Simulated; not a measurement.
# LaCu2Sn2 (P4/nmm): melt, quench and glass, part 2 of 4

What does a liquid and a glass of the formula of LaCu2Sn2 (P4/nmm) look like? Random packing, a short run at 2400 K, a quench and a relaxation.

DFT PBE, scalar-relativistic, plane waves, PAW. The steps go on from the part before.

## 9. The quench, with velocities drawn anew

input.yaml

```yaml
crystal:
  lattice:
    - [7.9582499773, 0.0, 0.0]
    - [0.0, 7.9582499773, 0.0]
    - [0.0, 0.0, 7.9582499773]
  atoms:
    - { symbol: Cu, position: [0.8273791335, 0.0562348125, 0.8554578689] }
    - { symbol: Cu, position: [0.1229876278, 0.9890022219, 0.4284556692] }
    - { symbol: Cu, position: [0.3496771575, 0.7962235146, 0.1561582245] }
    - { symbol: Cu, position: [0.4887443733, 0.4610757368, 0.1820857694] }
    - { symbol: Cu, position: [0.2215948171, 0.5256311052, 0.0193046205] }
    - { symbol: Cu, position: [0.6153109252, 0.0603119824, 0.0308773656] }
    - { symbol: Cu, position: [0.2582296319, 0.7681927169, 0.8185843158] }
    - { symbol: Cu, position: [0.6185181814, 0.3027284447, 0.7466248801] }
    - { symbol: La, position: [0.1662565181, 0.3160101062, 0.7079686491] }
    - { symbol: La, position: [0.4964338474, 0.8774855712, 0.6228873806] }
    - { symbol: La, position: [0.7711860003, 0.1963607591, 0.4740665321] }
    - { symbol: La, position: [0.7188941184, 0.755028004, 0.265793176] }
    - { symbol: Sn, position: [0.9832070606, 0.8524107517, 0.6790841589] }
    - { symbol: Sn, position: [0.2875855205, 0.6166430117, 0.4205682762] }
    - { symbol: Sn, position: [0.5076056254, 0.5644590259, 0.8896772094] }
    - { symbol: Sn, position: [0.048807684, 0.8679022125, 0.0853332817] }
    - { symbol: Sn, position: [0.3653392544, 0.2380657666, 0.3856259044] }
    - { symbol: Sn, position: [0.848694826, 0.4080227108, 0.1010097264] }
    - { symbol: Sn, position: [0.3354082984, 0.1411138267, 0.0102348121] }
    - { symbol: Sn, position: [0.7858257312, 0.5610241409, 0.6261267029] }
basis:
  ecutwfc: 420
kpoints:
  mp_grid: { grid: [1, 1, 1] }
hamiltonian:
  xc: pbe
scf:
  occupations: { method: gaussian, width: 0.1 }
  convergence: { dr2_threshold: 1.0e-06 }
output:
  forces: true
  stress: true
  eigenvalues: true
md:
  timestep: 3.0
  n_steps: 240
  ensemble: nvt_langevin
  friction: 0.04
  temperature: 2400
  initial_velocities: maxwell_boltzmann
  seed: 848585
  temperature_schedule: [{ n_steps: 240, end_temperature: 300 }]
```

On the command line:

```console
$ dft run input.yaml --threads 8 --pin off --max-ram 14336MiB --backend cpu --events-out ev --progress --plain --runs-dir out
```

The program printed, shortened:

```text
Warning: md: disabling space-group detection — thermal motion breaks the input geometry's symmetry, so no spatial operation reduces the k-mesh or symmetrises the density; time reversal is kept, so that k and −k are solved as one point where they differ and the mesh holds both, and exact [...]
Warning: scf.convergence.dr2_threshold = 1e-6 eV is looser than this run's default, which is 1e-7 eV or tighter. The error in the forces grows as the threshold's square root, so leave the key out unless less accurate forces are enough
Warning: output.stress: scf.convergence.dr2_threshold = 1e-6 eV is looser than the 2e-9 eV advised for a printed stress (1e-10 eV for each atom of the cell: 20). What an SCF threshold leaves in a stress goes as its square root, and in the free energy as the threshold itself, and one [...]
Warning: RAYON_NUM_THREADS=8 ignored (pool sized by the plan → 8); use --threads N
[...]
md step     0: t =     0.00 fs  T =  2280.0 K (target 2400.0 K)  F+E_penalty+E_count = -126194.34045425 eV  E_kin = 5.894256 eV  P_inst = 2.4765 GPa  (13 SCF iters)
[...]
md step     9: t =    27.00 fs  T =  2330.4 K (target 2325.6 K)  F+E_penalty+E_count = -126194.11315150 eV  E_kin = 6.024508 eV  P_inst = 2.3857 GPa  (9 SCF iters)
[...]
md step    18: t =    54.00 fs  T =  1922.7 K (target 2246.9 K)  F+E_penalty+E_count = -126193.93660802 eV  E_kin = 4.970565 eV  P_inst = 2.8344 GPa  (7 SCF iters)
[...]
md step    27: t =    81.00 fs  T =  2362.8 K (target 2168.1 K)  F+E_penalty+E_count = -126194.00723938 eV  E_kin = 6.108268 eV  P_inst = 3.4703 GPa  (7 SCF iters)
[...]
md step    36: t =   108.00 fs  T =  2470.2 K (target 2089.4 K)  F+E_penalty+E_count = -126194.17253526 eV  E_kin = 6.386065 eV  P_inst = 3.1193 GPa  (8 SCF iters)
md step    37: t =   111.00 fs  T =  2511.9 K (target 2080.6 K)  F+E_penalty+E_count = -126194.17683793 eV  E_kin = 6.493832 eV  P_inst = 3.0566 GPa  (9 SCF iters)
```

## 10. More of the same log: quench, thermostat set-point from 2400 to 300 K

Output, continued, shortened:

```text
md step    38: t =   114.00 fs  T =  2458.3 K (target 2071.9 K)  F+E_penalty+E_count = -126194.18516283 eV  E_kin = 6.355162 eV  P_inst = 2.9441 GPa  (10 SCF iters)
[...]
md step    68: t =   204.00 fs  T =  1769.8 K (target 1809.4 K)  F+E_penalty+E_count = -126193.53507192 eV  E_kin = 4.575271 eV  P_inst = 3.5226 GPa  (8 SCF iters)
[...]
md step   128: t =   384.00 fs  T =  1173.7 K (target 1284.4 K)  F+E_penalty+E_count = -126195.19648199 eV  E_kin = 3.034133 eV  P_inst = 1.2545 GPa  (6 SCF iters)
[...]
md step   157: t =   471.00 fs  T =  1458.8 K (target 1030.6 K)  F+E_penalty+E_count = -126195.79247792 eV  E_kin = 3.771306 eV  P_inst = 1.3287 GPa  (6 SCF iters)
md step   158: t =   474.00 fs  T =  1482.6 K (target 1021.9 K)  F+E_penalty+E_count = -126195.83721932 eV  E_kin = 3.832785 eV  P_inst = 1.3453 GPa  (6 SCF iters)
```

## 11. More of the same log: quench, thermostat set-point from 2400 to 300 K

Output, continued, shortened:

```text
md step   159: t =   477.00 fs  T =  1441.8 K (target 1013.1 K)  F+E_penalty+E_count = -126195.88684547 eV  E_kin = 3.727397 eV  P_inst = 1.3228 GPa  (5 SCF iters)
[...]
md step   179: t =   537.00 fs  T =   776.2 K (target 838.1 K)  F+E_penalty+E_count = -126196.92440888 eV  E_kin = 2.006755 eV  P_inst = 0.5100 GPa  (7 SCF iters)
[...]
  atom   7  Cu     0.26009540    -0.52062378     0.80126635
  atom   8  Cu    -0.81327953    -0.09846251    -0.06133178
[...]
--- Stress (GPa, compression-positive) ---
       -0.501492      -0.230044      -0.542597
       -0.230043      -1.347132      -0.324170
       -0.542598      -0.324171       1.547640
  P = ⅓ Tr σ = -0.1003 GPa (-1.003 kbar)
--- Band table (eV) ---
[...]
--- MD trajectory: 240 steps, t = 0.0 → 720.0 fs ---
  final state: T = 285.6 K   F+E_penalty+E_count = -126197.20206714 eV   E_kin = 0.738460 eV
```

It took 6.4 min on 8 threads of Arm Neoverse V2, shared host; peak memory 0.73 GiB.

## 12. The trajectory

One step in 13; energies are changes from step 0; msd is the mean square displacement from the start, the centre of mass held:

```tsv
time (fs)	T (K)	potential energy change (meV/atom)	pressure (GPa)	msd Cu (Å²)	msd Sn (Å²)	msd La (Å²)
0.0	2280	0.0	2.5	0.000	0.000	0.000
39.0	1673	26.0	2.5	0.095	0.030	0.022
78.0	2280	18.7	3.4	0.218	0.060	0.042
117.0	2530	7.6	2.9	0.417	0.130	0.111
156.0	1690	-7.1	2.0	0.535	0.175	0.145
195.0	2133	29.4	3.4	0.648	0.250	0.130
234.0	1627	8.2	2.9	0.664	0.338	0.148
273.0	1731	5.7	3.3	0.722	0.344	0.226
312.0	1390	-40.0	1.9	0.779	0.379	0.326
351.0	1013	-38.9	1.2	0.881	0.364	0.359
390.0	1188	-47.2	1.3	0.781	0.375	0.368
429.0	683	-46.9	1.4	0.729	0.412	0.330
468.0	1108	-70.2	1.1	0.743	0.443	0.313
507.0	1011	-109.8	0.8	0.693	0.441	0.332
546.0	804	-132.1	0.5	0.725	0.492	0.323
585.0	775	-130.8	0.3	0.751	0.499	0.302
624.0	650	-107.5	0.4	0.729	0.472	0.317
663.0	511	-121.6	0.2	0.730	0.441	0.328
702.0	424	-134.3	0.2	0.691	0.435	0.335
720.0	286	-143.1	0.1	0.688	0.450	0.329
```

time (fs), T (K) and a bar:
```
      0.0       2280 ############################
     30.0       2453 ##############################
     63.0       2158 ##########################
     93.0       2442 ##############################
    126.0       1938 #######################
    156.0       1690 ###################
    189.0       1938 #######################
    219.0       1661 ###################
    249.0       1559 ##################
    282.0       1669 ###################
    312.0       1390 ###############
    345.0       1236 #############
    375.0       1269 ##############
    408.0       1172 ############
    438.0       1118 ############
    471.0       1459 ################
    501.0        758 #######
    531.0        926 #########
    564.0        717 ######
    594.0        714 ######
    627.0        642 #####
    657.0        459 ##
    690.0        467 ###
    720.0        286
```

Pair distribution over the second half of the run:

```tsv
r (Å)	g Cu–Cu	g Cu–Sn	g Sn–Sn
0.68	0.00	0.00	0.00
0.84	0.00	0.00	0.00
1.00	0.00	0.00	0.00
1.16	0.00	0.00	0.00
1.32	0.00	0.00	0.00
1.48	0.00	0.00	0.00
1.64	0.00	0.00	0.00
1.80	0.00	0.00	0.00
1.96	0.07	0.00	0.00
2.12	0.15	0.00	0.00
2.28	0.75	0.02	0.00
2.44	2.84	1.34	0.00
2.60	2.31	3.71	0.06
2.76	1.78	4.31	0.94
2.92	1.98	2.55	1.32
3.08	1.19	1.50	2.09
3.24	1.01	0.85	1.58
3.40	1.03	0.59	0.95
3.56	0.47	0.45	1.43
3.72	0.02	0.49	1.14
3.88	0.10	0.62	0.56
```

First peaks of g(r) (not always the tallest), and, where a minimum follows, the mean number of second-named atoms round a first-named one up to the next minimum:

```tsv
pair	peak (Å)	height	minimum (Å)	neighbours
Cu–Cu	2.52	2.8	-	-
Cu–Sn	2.68	4.5	3.64	4.0
Sn–Sn	3.16	2.2	-	-
```

## 13. Frames from the trajectory

Extended XYZ, with forces in eV/Å:

```xyz
20
Lattice="7.958 0.000 0.000 0.000 7.958 0.000 0.000 0.000 7.958" Properties=species:S:1:pos:R:3:forces:R:3 pbc="T T T" time_fs=144.0 T=1770 dE=0.2785
Cu    7.349    1.271    6.580   -0.896   -1.086    0.613
Cu    1.454    7.774    2.532   -0.564    0.166    1.938
Cu    2.605    6.216    1.274    1.125   -1.160   -0.452
Cu    4.326    3.687    1.444   -0.116   -0.820    1.427
Cu    1.267    4.184    0.456    0.190    0.384    0.089
Cu    5.261    0.583    0.696    0.413   -0.265    0.489
Cu    2.192    5.942    6.505   -0.742   -0.924    0.782
Cu    5.003    1.786    6.648   -0.409   -0.389   -0.474
La    1.128    2.782    5.396    0.466    0.443    1.197
La    3.792    7.369    5.044    1.706    0.800    0.349
La    5.929    1.775    3.880   -0.064    0.304   -1.263
La    6.001    5.787    2.245    0.048   -0.134    0.290
Sn    7.713    6.855    5.422    0.859    1.332   -0.449
Sn    2.252    5.145    3.769   -0.354   -0.823   -1.426
Sn    4.125    4.038    7.075   -0.517    1.755   -1.651
Sn    0.312    7.187    0.463   -1.760   -0.760   -1.089
Sn    2.592    2.017    2.868    1.144    0.495   -0.569
Sn    7.037    2.745    0.767   -0.479    0.256    0.515
Sn    2.667    0.785    0.121    0.770    0.385   -0.278
Sn    6.289    4.533    5.284   -0.821    0.041   -0.038
20
Lattice="7.958 0.000 0.000 0.000 7.958 0.000 0.000 0.000 7.958" Properties=species:S:1:pos:R:3:forces:R:3 pbc="T T T" time_fs=288.0 T=2152 dE=-0.1914
Cu    7.062    1.408    6.677   -0.064   -2.806   -2.098
Cu    1.157    7.711    2.555   -0.225   -0.960    0.302
Cu    2.967    5.827    0.867    0.051    0.106    0.288
Cu    4.186    3.189    1.960    1.045    0.505   -1.502
Cu    1.529    3.502    0.563    0.077    0.731   -0.008
Cu    5.487    0.505    0.938   -0.530    0.049    0.026
Cu    1.567    5.764    6.924    0.223   -0.886    0.082
Cu    4.683    1.716    6.634   -0.562   -1.108   -0.235
La    1.054    2.756    5.419    0.847    0.456    0.525
La    3.658    6.972    5.222    0.521    0.726    1.141
La    5.588    1.833    4.045    0.149    0.299   -1.372
La    6.043    5.713    2.514    0.180   -0.383   -0.726
Sn    8.039    7.031    5.342   -0.202    0.753   -1.520
Sn    2.610    4.907    3.273   -0.910   -0.695   -0.526
Sn    3.917    3.968    7.070   -0.434    1.134    0.493
Sn   -0.290    7.238    0.224    0.510   -0.532    0.853
Sn    2.140    2.017    2.669   -0.583   -0.289    0.464
Sn    6.634    2.798    0.425   -0.382    2.779    3.097
Sn    2.834    0.656    0.174   -0.551   -0.443    0.406
Sn    6.048    4.775    5.381    0.839    0.563    0.310
20
Lattice="7.958 0.000 0.000 0.000 7.958 0.000 0.000 0.000 7.958" Properties=species:S:1:pos:R:3:forces:R:3 pbc="T T T" time_fs=432.0 T=1033 dE=-1.0576
Cu    6.995    1.037    6.409    1.787   -0.913   -0.323
Cu    1.050    7.432    2.870    0.638    0.573   -0.886
Cu    3.350    5.732    0.977    0.098    0.261   -0.149
Cu    4.282    2.721    1.540    0.527    0.628   -1.132
Cu    1.727    3.286    0.497   -0.223    0.885    0.714
Cu    4.947   -0.261    0.703    0.037    0.261   -0.088
Cu    1.500    5.222    6.969   -0.349    0.564   -0.088
Cu    4.954    1.476    6.590   -3.301    0.808    0.487
La    1.155    2.664    5.534   -0.073   -0.188    0.933
La    3.666    6.933    5.468    0.667    0.290    0.885
La    5.602    1.859    3.777    0.204   -0.041    0.116
La    6.214    5.729    2.537   -0.654   -1.163    0.024
Sn    8.132    6.750    5.033    0.672    0.684    1.290
Sn    2.676    4.953    3.316   -0.671   -0.049   -0.584
Sn    3.902    3.946    7.161    0.996   -0.229   -0.799
Sn   -0.334    7.225    0.246    0.758    0.085   -0.219
Sn    2.139    2.136    2.846   -0.413   -1.134    0.124
Sn    6.983    2.692    0.581   -0.320   -0.015    0.207
Sn    2.570    0.823    0.432   -0.037   -1.110   -0.751
Sn    6.334    4.736    5.562   -0.343   -0.198    0.241
20
Lattice="7.958 0.000 0.000 0.000 7.958 0.000 0.000 0.000 7.958" Properties=species:S:1:pos:R:3:forces:R:3 pbc="T T T" time_fs=576.0 T=751 dE=-2.5963
Cu    7.096    1.024    6.374   -1.686    0.202   -0.190
Cu    1.190    7.395    2.594    0.230   -0.156    0.036
Cu    3.441    5.747    0.852   -0.102    0.270   -0.469
Cu    4.545    3.166    1.482   -0.605   -0.100   -0.349
Cu    2.029    3.535    0.755   -0.199   -0.501    0.752
Cu    5.175   -0.124    0.334   -0.185    0.178    0.294
Cu    1.572    5.242    7.183   -0.628    0.841   -0.690
Cu    4.525    1.336    6.375    0.266    0.238   -0.124
La    1.280    2.542    5.676    0.673    0.115    0.546
La    4.043    6.633    5.713    0.121    0.563    0.145
La    5.819    1.881    3.743   -0.179   -0.027    0.089
La    5.957    5.518    2.360    0.960    0.448    0.332
Sn    8.404    6.874    5.081    0.521    0.413   -0.304
Sn    2.831    5.061    3.236   -0.722   -0.387   -0.207
Sn    3.969    3.763    6.934    0.495   -0.038   -0.041
Sn   -0.198    7.286    0.101    0.566   -0.757    0.927
Sn    2.190    1.923    2.904   -0.028   -0.120   -0.479
Sn    6.972    2.883    0.453    0.288   -0.485    0.100
Sn    2.548    0.660    0.336    0.407   -0.118    0.093
Sn    6.655    4.749    5.621   -0.193   -0.578   -0.462
20
Lattice="7.958 0.000 0.000 0.000 7.958 0.000 0.000 0.000 7.958" Properties=species:S:1:pos:R:3:forces:R:3 pbc="T T T" time_fs=720.0 T=286 dE=-2.8616
Cu    6.871    0.766    6.298    0.258   -0.342   -0.149
Cu    1.236    7.529    2.659   -0.006   -0.150    0.132
Cu    3.508    5.556    0.855   -0.327    0.110   -0.012
Cu    4.472    2.968    1.422   -0.386   -0.054   -0.118
Cu    1.822    3.528    1.161    0.040    0.600   -0.526
Cu    5.350    0.143    0.467    0.349    0.210    0.145
Cu    1.595    5.463    7.068    0.260   -0.521    0.801
Cu    4.723    1.456    6.259   -0.813   -0.098   -0.061
La    1.186    2.743    5.852    0.254   -0.461    0.454
La    4.054    6.678    5.645    0.488    0.954    0.849
La    6.006    1.939    3.645   -0.130   -0.611   -0.087
La    6.045    5.441    2.372    0.464    0.245   -0.191
Sn    8.594    6.792    5.165   -0.528    0.816   -0.614
Sn    2.724    5.182    3.374   -0.540   -0.759   -1.421
Sn    4.058    3.719    6.955    0.222    0.828    0.020
Sn   -0.037    7.325    0.245    0.220    0.004    0.574
Sn    2.305    1.941    3.088    0.249   -0.608   -0.333
Sn    6.970    2.721    0.479    0.223   -0.410   -0.039
Sn    2.840    0.592    0.297   -0.557    0.305    0.527
Sn    6.563    4.740    5.462    0.260   -0.056    0.050
```

## 14. Relaxing the quenched cell, volume free

input.yaml

```yaml
crystal:
  lattice:
    - [7.9582499773, 0.0, 0.0]
    - [0.0, 7.9582499773, 0.0]
    - [0.0, 0.0, 7.9582499773]
  atoms:
    - { symbol: Cu, position: [0.8633482342, 0.0962300276, 0.7914200973] }
    - { symbol: Cu, position: [0.1552498728, 0.9460481954, 0.3341693231] }
    - { symbol: Cu, position: [0.4408016826, 0.6981998493, 0.1074923545] }
    - { symbol: Cu, position: [0.5619443146, 0.3729406224, 0.1787428931] }
    - { symbol: Cu, position: [0.228915957, 0.4433669919, 0.1459079746] }
    - { symbol: Cu, position: [0.6722657928, 0.0179738358, 0.0586620951] }
    - { symbol: Cu, position: [0.200466978, 0.6864429062, 0.8881730217] }
    - { symbol: Cu, position: [0.5934686846, 0.1829919275, 0.7865260531] }
    - { symbol: La, position: [0.1489950125, 0.3446871583, 0.7353953374] }
    - { symbol: La, position: [0.5094322588, 0.8391834742, 0.7092860343] }
    - { symbol: La, position: [0.7547268752, 0.2435853088, 0.4579623937] }
    - { symbol: La, position: [0.759572446, 0.6836323742, 0.2980595068] }
    - { symbol: Sn, position: [0.0798941285, 0.8534934195, 0.6489507844] }
    - { symbol: Sn, position: [0.3423411489, 0.6511690172, 0.4239148726] }
    - { symbol: Sn, position: [0.5098588527, 0.4672631256, 0.8738844462] }
    - { symbol: Sn, position: [0.9952956694, 0.920433413, 0.0308237687] }
    - { symbol: Sn, position: [0.2896645689, 0.2439037932, 0.3880431408] }
    - { symbol: Sn, position: [0.8758297338, 0.3419586047, 0.0602288127] }
    - { symbol: Sn, position: [0.3569218123, 0.0744199396, 0.0372599002] }
    - { symbol: Sn, position: [0.8247195684, 0.5955801355, 0.6863912474] }
basis:
  ecutwfc: 420
kpoints:
  mp_grid: { grid: [1, 1, 1] }
hamiltonian:
  xc: pbe
scf:
  occupations: { method: gaussian, width: 0.05 }
output:
  forces: true
  stress: true
  eigenvalues: true
relax:
  adjacent_minimum: "off"
  f_tol: 0.05
  max_steps: 45
  cell: { stress_tol: 0.3, fix: [shape] }
```

On the command line:

```console
$ dft run input.yaml --threads 8 --pin off --max-ram 14336MiB --backend cpu --events-out ev --progress --plain --runs-dir out
```

The program printed, shortened:

```text
Warning: RAYON_NUM_THREADS=8 ignored (pool sized by the plan → 8); use --threads N
[...]
[... 5 set-up lines as earlier in the session ...]
[...]
Crystal: 20 atoms, lattice volume = 504.026 Å³
[...]
relax step  13: F+E_penalty+E_count = -126199.84673708 eV  Δ(F+E_penalty+E_count) = -8.658e-2 eV  max|allowed force component| = 2.967e-1 eV/Å  Δτ_max = 0.1917 Å  P = +0.184 GPa  Ω = 476.815 Å³  energy of the carried Pulay correction = +7.012e-3 eV  fix = [alpha, beta, gamma, b/a, c/a]  [...]
relax step  14: F+E_penalty+E_count = -126199.89835085 eV  Δ(F+E_penalty+E_count) = -5.161e-2 eV  max|allowed force component| = 3.258e-1 eV/Å  Δτ_max = 0.1940 Å  P = -0.146 GPa  Ω = 478.599 Å³  energy of the carried Pulay correction = +6.540e-3 eV  fix = [alpha, beta, gamma, b/a, c/a]  [...]
```

[end of part 2 of 4]
